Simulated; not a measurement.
# ClF: structure types compared, part 2 of 4

2 trial structures of ClF are relaxed, then compared.

DFT PBE, scalar-relativistic, plane waves, PAW. The steps go on from the part before.

## (3) Rough relaxation on the coarse mesh (candidate A)

input.yaml

```yaml
crystal:
  lattice:
    - [3.3539491899, 0.0, 0.0]
    - [0.0, 3.3539491899, 0.0]
    - [0.0, 0.0, 3.3539491899]
  atoms:
    - { symbol: Cl, position: [0.0, 0.0, 0.0], spin: 1.34 }
    - { symbol: F, position: [0.5, 0.5, 0.5], spin: 0.77 }
basis:
  ecutwfc: 420
kpoints:
  mp_grid: { grid: [6, 6, 6] }
hamiltonian:
  xc: pbe
scf:
  occupations: { method: gaussian, width: 0.1 }
  lower_state_search: "off"
output:
  forces: true
  stress: true
  eigenvalues: true
  populations: true
magnetization:
  spin_polarized: true
relax:
  adjacent_minimum: "off"
  f_tol: 0.04
  max_steps: 70
  cell: { stress_tol: 0.4 }
```

Launch:

```sh
dft run input.yaml --threads 1 --pin off --max-ram 2560MiB --backend cpu --events-out ev --progress --plain --runs-dir out
```

Standard output:

```text
Warning: RAYON_NUM_THREADS=1 ignored (pool sized by the plan → 1); use --threads N
Engine: dft, x86_64-unknown-linux-gnu
Pseudopotentials: kind: paw
Pseudopotential: Cl, paw, valence charge 7, recommended cutoff 420 eV (normal), Cl.paw
Pseudopotential: F, paw, valence charge 7, recommended cutoff 420 eV (normal), F.paw
Functional definition: PBE
  parameter kappa = 0.804
  parameter beta = 0.06672455060314922
  exchange = pbe_x(kappa = kappa, mu = beta*pi^2/3)
  correlation = pbe_c(beta = beta)
Crystal: 2 atoms, lattice volume = 37.728 Å³
Basis set: ecut = 420 eV, 739 PW (Γ), exchange–correlation on 48×48×48 points (8 copies of the dense FFT grid, shifted against one another)
Bands: 13, of which v1, the nominal top of the filled ones, is band 7 counted from 1 (6 counted from 0)
Symmetry: 48 space group operations
Space group: Pm-3m (ITA 221), of the structure as read, at distance tolerance 3.4e-5 Å
Magnetic group: BNS 221.92 (UNI 1594), of the structure as read, at distance tolerance 3.4e-5 Å
k-points: 20 of 216
Non-local potential: Cl, projectors of the file, l = 0: 2, l = 1: 2, l = 2: 2
Non-local potential: F, projectors of the file, l = 0: 2, l = 1: 2, l = 2: 1
PAW form: soft (Blöchl's): semilocal exchange-correlation on the pseudo side does not see the compensation charge
PAW one-centre angular grid: Cl, 110 points (default); XC on 64 Gauss nodes
PAW one-centre angular grid: F, 110 points (default); XC on 64 Gauss nodes
Starting moments: Σ|m| = 2.11 μB on 2 of 2 sites
Initial wavefunctions: pseudopotential atomic-orbital guess
Functional: x = pbe(κ = 0.804, μ = 0.2195149727645171), c = pbe(β = 0.06672455060314922)
SCF iter   1: F=—  HF=-1884.007570 eV  |F-HF|=—  |Δ(HF+E_count)|=         —  Δρ=6.15e-2 (↑1.25e-2 ↓6.15e-2)  dr2=2.07e0  dr2_m=2.17e-1  M=2.000 μB ∫|m|=2.002 μB  β_m=0.30  ethr=3.10e-3  ⟨swp⟩=6.5  Hψ=3087  notcnv=0
preconditioner: auto → none  [metal: Δε(μ)=0.019 eV  Ē_g=17.190 eV  σ=0.100 eV  W_gap=0.11  n_scr=6 (ndim 8)  ℏωp=22.6 eV  f_vac=0.000  D(μ)=2.64/eV (n_scr^D=26)  sad-step TF]
SCF iter   2: F=—  HF=-1883.893701 eV  |F-HF|=—  |Δ(HF+E_count)|=   1.14e-1  Δρ=3.56e-2 (↑6.62e-3 ↓3.56e-2)  dr2=5.97e-1  dr2_m=1.13e-1  M=2.000 μB ∫|m|=2.010 μB  β_m=0.30  ethr=3.10e-3  ⟨swp⟩=2.4  Hψ=1217  notcnv=0  defer=42
SCF iter   3: F=—  HF=-1883.856913 eV  |F-HF|=—  |Δ(HF+E_count)|=   3.68e-2  Δρ=7.13e-3 (↑3.31e-3 ↓7.13e-3)  dr2=2.72e-2  dr2_m=7.19e-3  M=2.000 μB ∫|m|=2.008 μB  β_m=0.30  ethr=3.10e-3  ⟨swp⟩=1.9  Hψ=687  notcnv=0  defer=41
SCF iter   4: F=—  HF=-1883.963053 eV  |F-HF|=—  |Δ(HF+E_count)|=   1.06e-1  Δρ=4.42e-2 (↑6.13e-3 ↓4.42e-2)  dr2=1.25e0  dr2_m=1.35e-1  M=2.000 μB ∫|m|=2.007 μB  β_m=0.30  ethr=1.94e-4  ⟨swp⟩=2.2  Hψ=1104  notcnv=0  defer=50
SCF iter   5: F=—  HF=-1883.858865 eV  |F-HF|=—  |Δ(HF+E_count)|=   1.04e-1  Δρ=5.24e-3 (↑5.24e-3 ↓2.94e-3)  dr2=4.85e-3  dr2_m=5.38e-3  M=2.000 μB ∫|m|=2.011 μB  β_m=0.30  ethr=1.94e-4  ⟨swp⟩=2.2  Hψ=1078  notcnv=0  defer=48
SCF iter   6: F=—  HF=-1883.861938 eV  |F-HF|=—  |Δ(HF+E_count)|=   3.07e-3  Δρ=5.31e-3 (↑3.79e-3 ↓5.31e-3)  dr2=1.49e-3  dr2_m=7.00e-3  M=2.000 μB ∫|m|=2.012 μB  β_m=0.30  ethr=3.46e-5  ⟨swp⟩=1.0  Hψ=583  notcnv=0  defer=42
SCF iter   7: F=—  HF=-1883.864284 eV  |F-HF|=—  |Δ(HF+E_count)|=   2.35e-3  Δρ=3.88e-3 (↑2.73e-3 ↓3.88e-3)  dr2=8.84e-4  dr2_m=3.75e-3  M=2.000 μB ∫|m|=2.013 μB  β_m=0.30  ethr=1.06e-5  ⟨swp⟩=1.6  Hψ=542  notcnv=0  defer=42
SCF iter   8: F=—  HF=-1883.865611 eV  |F-HF|=—  |Δ(HF+E_count)|=   1.33e-3  Δρ=3.61e-3 (↑1.86e-3 ↓3.61e-3)  dr2=1.97e-3  dr2_m=2.53e-3  M=2.000 μB ∫|m|=2.013 μB  β_m=0.30  ethr=6.31e-6  ⟨swp⟩=1.0  Hψ=479  notcnv=0  defer=41
Mixer restart at iter 8: flushing history
spin-set hold released at iteration 8 (site moments contracting): the magnetisation degrees of freedom join the quasi-Newton model from the next iteration; the mixer history was flushed
SCF iter   9: F=—  HF=-1883.866552 eV  |F-HF|=—  |Δ(HF+E_count)|=   9.41e-4  Δρ=1.93e-3 (↑1.79e-3 ↓1.93e-3)  dr2=4.74e-3  dr2_m=2.07e-4  M=2.000 μB ∫|m|=2.013 μB  β_m=0.25  ethr=6.31e-6  ⟨swp⟩=2.4  Hψ=716  notcnv=0  defer=41
SCF iter  10: F=—  HF=-1883.866302 eV  |F-HF|=—  |Δ(HF+E_count)|=   2.50e-4  Δρ=2.88e-3 (↑1.22e-3 ↓2.88e-3)  dr2=1.74e-3  dr2_m=1.42e-3  M=2.000 μB ∫|m|=2.014 μB  β_m=0.11  ethr=6.31e-6  ⟨swp⟩=2.3  Hψ=717  notcnv=0  defer=40
SCF iter  11: F=—  HF=-1883.866405 eV  |F-HF|=—  |Δ(HF+E_count)|=   1.03e-4  Δρ=1.62e-3 (↑1.03e-3 ↓1.62e-3)  dr2=2.64e-4  dr2_m=5.98e-4  M=2.000 μB ∫|m|=2.014 μB  β_m=0.34  ethr=6.31e-6  ⟨swp⟩=1.0  Hψ=488  notcnv=0  defer=40
SCF iter  12: F=—  HF=-1883.866724 eV  |F-HF|=—  |Δ(HF+E_count)|=   3.19e-4  Δρ=3.27e-4 (↑2.32e-4 ↓3.27e-4)  dr2=1.06e-5  dr2_m=2.66e-5  M=2.000 μB ∫|m|=2.014 μB  β_m=0.58  ethr=1.89e-6  ⟨swp⟩=2.1  Hψ=677  notcnv=0  defer=40
SCF iter  13: F=—  HF=-1883.866801 eV  |F-HF|=—  |Δ(HF+E_count)|=   7.73e-5  Δρ=3.58e-5 (↑3.20e-5 ↓3.58e-5)  dr2=1.43e-7  dr2_m=3.79e-7  M=2.000 μB ∫|m|=2.015 μB  β_m=0.79  ethr=7.57e-8  ⟨swp⟩=2.3  Hψ=744  notcnv=0  defer=40
iter 14 did not close the SCF: its close was put off for a magnetic moment that had not settled (scf_convergence_deferred on its scf_iter line)
SCF iter  14: F=-1883.866801 eV  HF=-1883.866801 eV  |F-HF|=1.57e-9  |Δ(HF+E_count)|=   2.27e-7  Δρ=5.13e-6 (↑4.36e-6 ↓5.13e-6)  dr2=5.95e-9  dr2_m=7.13e-9  M=2.000 μB ∫|m|=2.015 μB  β_m=0.78  ethr=7.14e-10  ⟨swp⟩=8.1  Hψ=2543  notcnv=0
iter 15 did not close the SCF: its close was put off until two iterations running show no level that it waits for move by more than its bar (scf_convergence_deferred on its scf_iter line)
SCF iter  15: F=-1883.866801 eV  HF=-1883.866801 eV  |F-HF|=4.09e-10  |Δ(HF+E_count)|=   1.93e-9  Δρ=1.67e-6 (↑4.32e-7 ↓1.67e-6)  dr2=6.37e-10  dr2_m=2.77e-10  M=2.000 μB ∫|m|=2.015 μB  β_m=0.77  ethr=4.25e-11  ⟨swp⟩=1.0  Hψ=1411  notcnv=0
SCF iter  16: F=-1883.866801 eV  HF=-1883.866801 eV  |F-HF|=8.00e-11  |Δ(HF+E_count)|=  3.77e-11  Δρ=5.53e-7 (↑1.99e-7 ↓5.53e-7)  dr2=1.06e-10  dr2_m=4.09e-11  M=2.000 μB ∫|m|=2.015 μB  ethr=4.55e-12  ⟨swp⟩=1.0  Hψ=1395  notcnv=0
SCF 1 converged in 16 iterations: F = -1883.866801 eV  dr2 = 1.06e-10
relax step   1: F+E_penalty+E_count = -1883.86680127 eV  Δ(F+E_penalty+E_count) = +0.000e0 eV  max|allowed force component| = 1.683e-29 eV/Å  Δτ_max = 0.0000 Å  P = -4.079 GPa  Ω = 37.728 Å³  (16 SCF iters, dr2 threshold 1.00e-7 eV, accepted)
Crystal: 2 atoms, lattice volume = 32.350 Å³
Basis set: ecut = 420 eV, 619 PW (Γ), exchange–correlation on 48×48×48 points (8 copies of the dense FFT grid, shifted against one another)
Initial density: handed on by an earlier stage of this run
Starting moments: Σ|m| = 2.11 μB on 2 of 2 sites; this step starts from the density that it was given
Initial wavefunctions: those handed on with the density
iter 1 solved again at ethr=1.51e-5 eV; its pass at ethr=3.10e-3 eV (dr2=2.12e-3 eV) is discarded
SCF iter   1: F=—  HF=-1883.958794 eV  |F-HF|=—  |Δ(HF+E_count)|=         —  Δρ=2.80e-3 (↑2.80e-3 ↓1.53e-3)  dr2=2.16e-3  dr2_m=9.89e-4  M=2.000 μB ∫|m|=2.009 μB  β_m=0.30  ethr=1.51e-5  ⟨swp⟩=1.1  Hψ=3547  notcnv=0
preconditioner: auto → none  [insulator: Δε(μ)=0.136 eV  Ē_g=18.106 eV  σ=0.100 eV  W_gap=0.56  n_scr=6 (ndim 8)  ℏωp=24.4 eV  f_vac=0.000  D(μ)=1.65/eV (n_scr^D=18)  ε∞_Penn≈2.8]
SCF iter   2: F=—  HF=-1883.959751 eV  |F-HF|=—  |Δ(HF+E_count)|=   9.56e-4  Δρ=3.44e-3 (↑1.89e-3 ↓3.44e-3)  dr2=3.09e-3  dr2_m=1.39e-3  M=2.000 μB ∫|m|=2.010 μB  β_m=0.30  ethr=1.51e-5  ⟨swp⟩=1.3  Hψ=566  notcnv=0
SCF iter   3: F=—  HF=-1883.960012 eV  |F-HF|=—  |Δ(HF+E_count)|=   2.62e-4  Δρ=1.50e-3 (↑1.50e-3 ↓1.27e-3)  dr2=1.02e-3  dr2_m=3.56e-4  M=2.000 μB ∫|m|=2.010 μB  β_m=0.30  ethr=1.51e-5  ⟨swp⟩=2.2  Hψ=751  notcnv=0
SCF iter   4: F=—  HF=-1883.960513 eV  |F-HF|=—  |Δ(HF+E_count)|=   5.01e-4  Δρ=8.20e-4 (↑8.20e-4 ↓6.65e-4)  dr2=4.82e-5  dr2_m=1.42e-4  M=2.000 μB ∫|m|=2.011 μB  β_m=0.46  ethr=7.28e-6  ⟨swp⟩=1.1  Hψ=534  notcnv=0
SCF iter   5: F=—  HF=-1883.960788 eV  |F-HF|=—  |Δ(HF+E_count)|=   2.75e-4  Δρ=2.63e-4 (↑2.63e-4 ↓2.08e-4)  dr2=9.31e-6  dr2_m=1.36e-5  M=2.000 μB ∫|m|=2.012 μB  β_m=0.63  ethr=3.44e-7  ⟨swp⟩=2.0  Hψ=771  notcnv=0
SCF iter   6: F=—  HF=-1883.960816 eV  |F-HF|=—  |Δ(HF+E_count)|=   2.73e-5  Δρ=5.28e-5 (↑4.38e-5 ↓5.28e-5)  dr2=1.18e-6  dr2_m=4.40e-7  M=2.000 μB ∫|m|=2.012 μB  β_m=0.81  ethr=6.65e-8  ⟨swp⟩=2.1  Hψ=761  notcnv=0
iter 7 did not close the SCF: its close was put off for a magnetic moment that had not settled (scf_convergence_deferred on its scf_iter line)
SCF iter   7: F=-1883.960816 eV  HF=-1883.960816 eV  |F-HF|=3.91e-8  |Δ(HF+E_count)|=   5.77e-7  Δρ=1.03e-5 (↑4.62e-6 ↓1.03e-5)  dr2=4.80e-8  dr2_m=9.49e-9  M=2.000 μB ∫|m|=2.012 μB  β_m=0.89  ethr=1.43e-9  ⟨swp⟩=2.6  Hψ=1756  notcnv=0
SCF iter   8: F=-1883.960816 eV  HF=-1883.960816 eV  |F-HF|=8.00e-11  |Δ(HF+E_count)|=  6.64e-10  Δρ=5.34e-7 (↑1.97e-7 ↓5.34e-7)  dr2=1.01e-10  dr2_m=2.98e-11  M=2.000 μB ∫|m|=2.012 μB  ethr=3.43e-10  ⟨swp⟩=2.0  Hψ=1430  notcnv=0
SCF 2 converged in 8 iterations: F = -1883.960816 eV  dr2 = 1.01e-10
relax step   2: F+E_penalty+E_count = -1883.96081611 eV  Δ(F+E_penalty+E_count) = -9.401e-2 eV  max|allowed force component| = 2.985e-29 eV/Å  Δτ_max = 0.0000 Å  P = -0.184 GPa  Ω = 32.350 Å³  energy of the carried Pulay correction = +1.220e-2 eV  (8 SCF iters, dr2 threshold 2.00e-7 eV, accepted)
Initial wavefunctions: pseudopotential atomic-orbital guess (no wavefunctions were taken with the density)
iter 1 solved again at ethr=1.60e-7 eV; its pass at ethr=3.10e-3 eV (dr2=2.24e-5 eV) is discarded
SCF iter   1: F=—  HF=-1883.955794 eV  |F-HF|=—  |Δ(HF+E_count)|=         —  Δρ=4.40e-4 (↑4.40e-4 ↓2.93e-4)  dr2=2.62e-5  dr2_m=1.92e-6  M=2.000 μB ∫|m|=2.012 μB  β_m=0.30  ethr=1.60e-7  ⟨swp⟩=3.0  Hψ=4639  notcnv=0
preconditioner: auto → none  [insulator: Δε(μ)=0.147 eV  Ē_g=18.101 eV  σ=0.100 eV  W_gap=0.61  n_scr=6 (ndim 8)  ℏωp=24.4 eV  f_vac=0.000  D(μ)=1.67/eV (n_scr^D=18)  ε∞_Penn≈2.8]
SCF iter   2: F=—  HF=-1883.955801 eV  |F-HF|=—  |Δ(HF+E_count)|=   7.52e-6  Δρ=2.75e-4 (↑2.69e-4 ↓2.75e-4)  dr2=3.43e-5  dr2_m=5.85e-6  M=2.000 μB ∫|m|=2.012 μB  β_m=0.35  ethr=1.60e-7  ⟨swp⟩=2.2  Hψ=760  notcnv=0
SCF iter   3: F=—  HF=-1883.955810 eV  |F-HF|=—  |Δ(HF+E_count)|=   8.58e-6  Δρ=3.28e-4 (↑2.10e-4 ↓3.28e-4)  dr2=4.78e-5  dr2_m=4.03e-6  M=2.000 μB ∫|m|=2.012 μB  β_m=0.23  ethr=1.60e-7  ⟨swp⟩=2.0  Hψ=655  notcnv=0
SCF iter   4: F=—  HF=-1883.955809 eV  |F-HF|=—  |Δ(HF+E_count)|=   5.92e-7  Δρ=6.59e-5 (↑6.59e-5 ↓4.15e-5)  dr2=6.41e-7  dr2_m=7.56e-8  M=2.000 μB ∫|m|=2.012 μB  β_m=0.44  ethr=1.60e-7  ⟨swp⟩=2.2  Hψ=755  notcnv=0
SCF iter   5: F=—  HF=-1883.955817 eV  |F-HF|=—  |Δ(HF+E_count)|=   7.42e-6  Δρ=5.18e-6 (↑5.18e-6 ↓4.88e-6)  dr2=1.15e-8  dr2_m=2.75e-9  M=2.000 μB ∫|m|=2.012 μB  β_m=0.64  ethr=4.58e-9  ⟨swp⟩=2.6  Hψ=822  notcnv=0
SCF iter   6: F=—  HF=-1883.955817 eV  |F-HF|=—  |Δ(HF+E_count)|=   9.55e-8  Δρ=2.08e-6 (↑1.22e-6 ↓2.08e-6)  dr2=2.17e-9  dr2_m=4.61e-10  M=2.000 μB ∫|m|=2.012 μB  β_m=0.74  ethr=8.21e-11  ⟨swp⟩=1.6  Hψ=590  notcnv=0
SCF iter   7: F=-1883.955817 eV  HF=-1883.955817 eV  |F-HF|=0.00e0  |Δ(HF+E_count)|=  2.97e-10  Δρ=1.60e-7 (↑9.21e-8 ↓1.60e-7)  dr2=3.51e-12  dr2_m=3.92e-12  M=2.000 μB ∫|m|=2.012 μB  ethr=9.14e-12  ⟨swp⟩=3.3  Hψ=1267  notcnv=0
SCF 3 converged in 7 iterations: F = -1883.955817 eV  dr2 = 3.51e-12
relax step   3: F+E_penalty+E_count = -1883.95581654 eV  Δ(F+E_penalty+E_count) = +5.000e-3 eV  max|allowed force component| = 5.548e-29 eV/Å  Δτ_max = 0.0000 Å  P = -0.547 GPa  Ω = 32.350 Å³  stress off target by 5.47e-1 GPa  SCF on the basis re-selected at this cell (its energy is not comparable with the rows above)  (7 SCF iters)
[... 12 lines left out ...]
relax step   4: F+E_penalty+E_count = -1883.95797777 eV  Δ(F+E_penalty+E_count) = -2.161e-3 eV  max|allowed force component| = 1.643e-29 eV/Å  Δτ_max = 0.0000 Å  P = +0.281 GPa  Ω = 31.710 Å³  energy of the carried Pulay correction = +1.603e-3 eV  (6 SCF iters, dr2 threshold 2.00e-7 eV, accepted)
iter 1 solved again at ethr=1.10e-7 eV; its pass at ethr=3.10e-3 eV (dr2=1.54e-5 eV) is discarded
SCF iter   1: F=—  HF=-1883.956576 eV  |F-HF|=—  |Δ(HF+E_count)|=         —  Δρ=9.31e-5 (↑9.31e-5 ↓7.33e-5)  dr2=1.60e-6  dr2_m=6.31e-8  M=2.000 μB ∫|m|=2.012 μB  β_m=0.30  ethr=1.10e-7  ⟨swp⟩=3.0  Hψ=4660  notcnv=0
preconditioner: auto → none  [insulator: Δε(μ)=0.153 eV  Ē_g=18.192 eV  σ=0.100 eV  W_gap=0.62  n_scr=6 (ndim 8)  ℏωp=24.7 eV  f_vac=0.000  D(μ)=1.66/eV (n_scr^D=18)  ε∞_Penn≈2.8]
SCF iter   2: F=—  HF=-1883.956576 eV  |F-HF|=—  |Δ(HF+E_count)|=   1.17e-7  Δρ=7.15e-5 (↑5.48e-5 ↓7.15e-5)  dr2=2.40e-6  dr2_m=3.55e-7  M=2.000 μB ∫|m|=2.012 μB  β_m=0.29  ethr=1.14e-8  ⟨swp⟩=2.4  Hψ=758  notcnv=0
SCF iter   3: F=—  HF=-1883.956576 eV  |F-HF|=—  |Δ(HF+E_count)|=   5.59e-9  Δρ=4.88e-5 (↑4.88e-5 ↓4.77e-5)  dr2=7.72e-7  dr2_m=4.62e-8  M=2.000 μB ∫|m|=2.012 μB  β_m=0.29  ethr=1.14e-8  ⟨swp⟩=1.2  Hψ=539  notcnv=0
SCF iter   4: F=—  HF=-1883.956576 eV  |F-HF|=—  |Δ(HF+E_count)|=   1.45e-7  Δρ=2.01e-5 (↑2.01e-5 ↓1.89e-5)  dr2=1.17e-7  dr2_m=9.44e-9  M=2.000 μB ∫|m|=2.012 μB  β_m=0.42  ethr=5.51e-9  ⟨swp⟩=1.2  Hψ=560  notcnv=0
SCF iter   5: F=—  HF=-1883.956576 eV  |F-HF|=—  |Δ(HF+E_count)|=   5.36e-8  Δρ=4.00e-6 (↑3.99e-6 ↓4.00e-6)  dr2=5.39e-9  dr2_m=7.34e-10  M=2.000 μB ∫|m|=2.012 μB  β_m=0.60  ethr=8.34e-10  ⟨swp⟩=1.9  Hψ=775  notcnv=0
SCF iter   6: F=-1883.956576 eV  HF=-1883.956576 eV  |F-HF|=1.06e-10  |Δ(HF+E_count)|=   3.46e-9  Δρ=7.37e-7 (↑4.38e-7 ↓7.37e-7)  dr2=2.12e-10  dr2_m=3.89e-11  M=2.000 μB ∫|m|=2.012 μB  ethr=9.14e-12  ⟨swp⟩=1.9  Hψ=1567  notcnv=0
SCF 5 converged in 6 iterations: F = -1883.956576 eV  dr2 = 2.12e-10
relax step   5: F+E_penalty+E_count = -1883.95657641 eV  Δ(F+E_penalty+E_count) = +1.401e-3 eV  max|allowed force component| = 6.179e-30 eV/Å  Δτ_max = 0.0000 Å  P = +0.215 GPa  Ω = 31.710 Å³  stress off target by 2.15e-1 GPa  SCF on the basis re-selected at this cell (its energy is not comparable with the rows above)  (6 SCF iters)
basis re-selected at this cell: Δ(F+E_penalty+E_count) = +1.401e-3 eV, ΔP = -0.066 GPa vs the last step (what re-selecting the basis moved, of the pressure what is left beyond the Pulay correction that the steps carried, after the strain that the cell walked since its last selection, with what the two solves' SCF thresholds leave and, on support functions, any second-order correction that the steps lacked; it is no measure of the basis error at this ecutwfc). This SCF's stress stands 2.15e-1 GPa from its target on what of the cell is left free (relax.cell.stress_tol is 4.00e-1 GPa) and its largest allowed force component is 6.18e-30 eV/Å (relax.f_tol is 4.00e-2 eV/Å): within both
SCF converged after 6 iterations
Magnetization: 1.9998 μB (7.9999 up, 6.0001 down)
Absolute magnetization: 2.0115 μB (∫|ρ↑−ρ↓|, with the PAW one-centre terms)
Spin contamination: 0.0029 ħ² per cell (⟨S²⟩ above its minimum at these occupations)
Per-site moments (μB) at R_I (Å): [(1.2163837014970358, 1.1307187419851916), (0.6792154870400132, 1.1307187419851916)]
Free energy (F): -1883.956576 eV
Harris-Foulkes:  -1883.956576 eV  (|F-HF|=1.06e-10)
Internal energy: -1883.948277 eV  (E = F + TS)
E sigma→0 (E₀):  -1883.952427 eV
Entropy (-TS):   -0.008299 eV (-4.150 meV/atom)
Fermi energy:    1.871844 eV
--- Per-component energies (eV) ---
  E_band       = -61.464975
  E_kinetic    = 359.256841
  E_local      = -743.787382  (includes V_loc(G=0)·N_el)
  E_nonlocal   = 102.740492
  E_hartree    = 250.141688
  E_xc         = -183.096357
  E_vxc        = -219.183650  (∫ρ·V_xc dr)
  E_paw        = -857.949925  (= ΣΔE_a)
  E_vpaw       = -60.777067  (= ΣTr[D̂ρ^β])
  E_aug_tail   = 0.002119  (compensation charges beyond the density's cutoff)
  E_ewald      = -811.255752
  E_smearing   = -0.008299  (= −TS)
  E_closure    = 0.000000  (closes the sum)
  Σ components = -1883.956576   (vs F -1883.956576, Δ=0.00e0)
--- Forces (eV/Å), atoms counted from 1 ---
  atom   1  Cl     0.00000000     0.00000000    -0.00000000
  atom   2  F      0.00000000     0.00000000    -0.00000000
  max |Σ_I F_I| component: 1.29e-29 eV/Å
--- Stress (GPa, compression-positive) ---
        0.215089      -0.000000       0.000000
       -0.000000       0.215089       0.000000
        0.000000       0.000000       0.215089
  P = ⅓ Tr σ = 0.2151 GPa (2.151 kbar)
--- Band table (eV; the first three rows and the last of 40) ---
  k-point 0 ↑: bands = ["-19.3722", "-13.0097", "-0.9658", "-0.9658", "-0.9658", "1.7031", "1.7031", "1.7031", "11.8987", "11.8987", "12.5702", "19.0885", "19.0885"]
  k-point 1 ↑: bands = ["-19.3288", "-12.9804", "-1.1460", "-0.8203", "-0.8203", "1.0390", "1.5769", "1.5769", "12.1639", "12.6320", "13.6461", "18.3811", "18.3811"]
  k-point 2 ↑: bands = ["-19.2402", "-12.9221", "-1.4470", "-0.4579", "-0.4579", "-0.0831", "1.2502", "1.2502", "12.8118", "13.6682", "16.3991", "17.3150", "17.3150"]
  k-point 19 ↓: bands = ["-17.8085", "-10.3875", "0.1760", "0.1760", "0.1760", "0.3059", "0.3059", "0.3059", "14.6493", "14.6493", "14.6493", "23.0114", "23.0114"]
--- Relaxed structure (3 steps of the walk, 3 accepted, 2 SCFs on fresh bases) ---
  F+E_penalty+E_count = -1883.95657641 eV   max|allowed force component| = 6.179e-30 eV/Å   (the final SCF, on the basis selected at the relaxed cell)
  cell:  # Å, volume = 31.7103 Å³
    - [3.1651916124262085, -3.0493890786131233e-34, 5.135813185032629e-34]
    - [-3.0493890786131233e-34, 3.165191612426208, -2.5679065925163143e-34]
    - [3.851859888774472e-34, -2.5679065925163143e-34, 3.1651916124262085]
  atoms:
    - { symbol: Cl, position: [1.435568814065226e-35, -8.374151416056515e-36, 1.1963073450862703e-36] }
    - { symbol: F, position: [0.49999999999999994, 0.49999999999999994, 0.49999999999999994] }
--- Löwdin populations: 2 sites ---
  site symbol       q [e]    m [muB]
     0     Cl      6.6600     1.3280
     1      F      7.3125     0.6726
  spilling = 0.001966 (of n_electrons = 14.000000)
```

Wall time 3.7 s (1 thread of Intel Xeon 6975P-C (Granite Rapids), shared host); peak memory 0.33 GiB.

Step by step:

| step | E - E(step 1) (eV/cell) | largest force component (eV/Å) | pressure (GPa) | volume (Å³) |
| --- | --- | --- | --- | --- |
| 1 | 0.0000 | 0.0000 | -4.08 | 37.73 |
| 2 | -0.0940 | 0.0000 | -0.18 | 32.35 |
| 3 | -0.0890 | 0.0000 | -0.55 | 32.35 |
| 4 | -0.0912 | 0.0000 | 0.28 | 31.71 |
| 5 | -0.0898 | 0.0000 | 0.22 | 31.71 |

Step 1 is the start. Steps 3, 5 each repeat the geometry before them on a plane-wave basis chosen anew, so the energy can jump there without any move.

|  | before | after | change |
| --- | --- | --- | --- |
| a (Å) | 3.354 | 3.165 | -5.6 % |
| b (Å) | 3.354 | 3.165 | -5.6 % |
| c (Å) | 3.354 | 3.165 | -5.6 % |
| volume (Å³/atom) | 18.86 | 15.86 | -16.0 % |
| shortest distance (Å) | 2.905 | 2.741 | -5.6 % |
| space group (0.01 Å) | Pm-3m | Pm-3m | same |

Forces and stress were held to the start's 48 operations: a distortion of lower symmetry was not tested.

By site:

| atom | moment in the atom's sphere (μB) | Löwdin electrons |
| --- | --- | --- |
| Cl1 | 1.22 | 6.66 |
| F2 | 0.68 | 7.31 |

(Continued in part 3 of 4.)
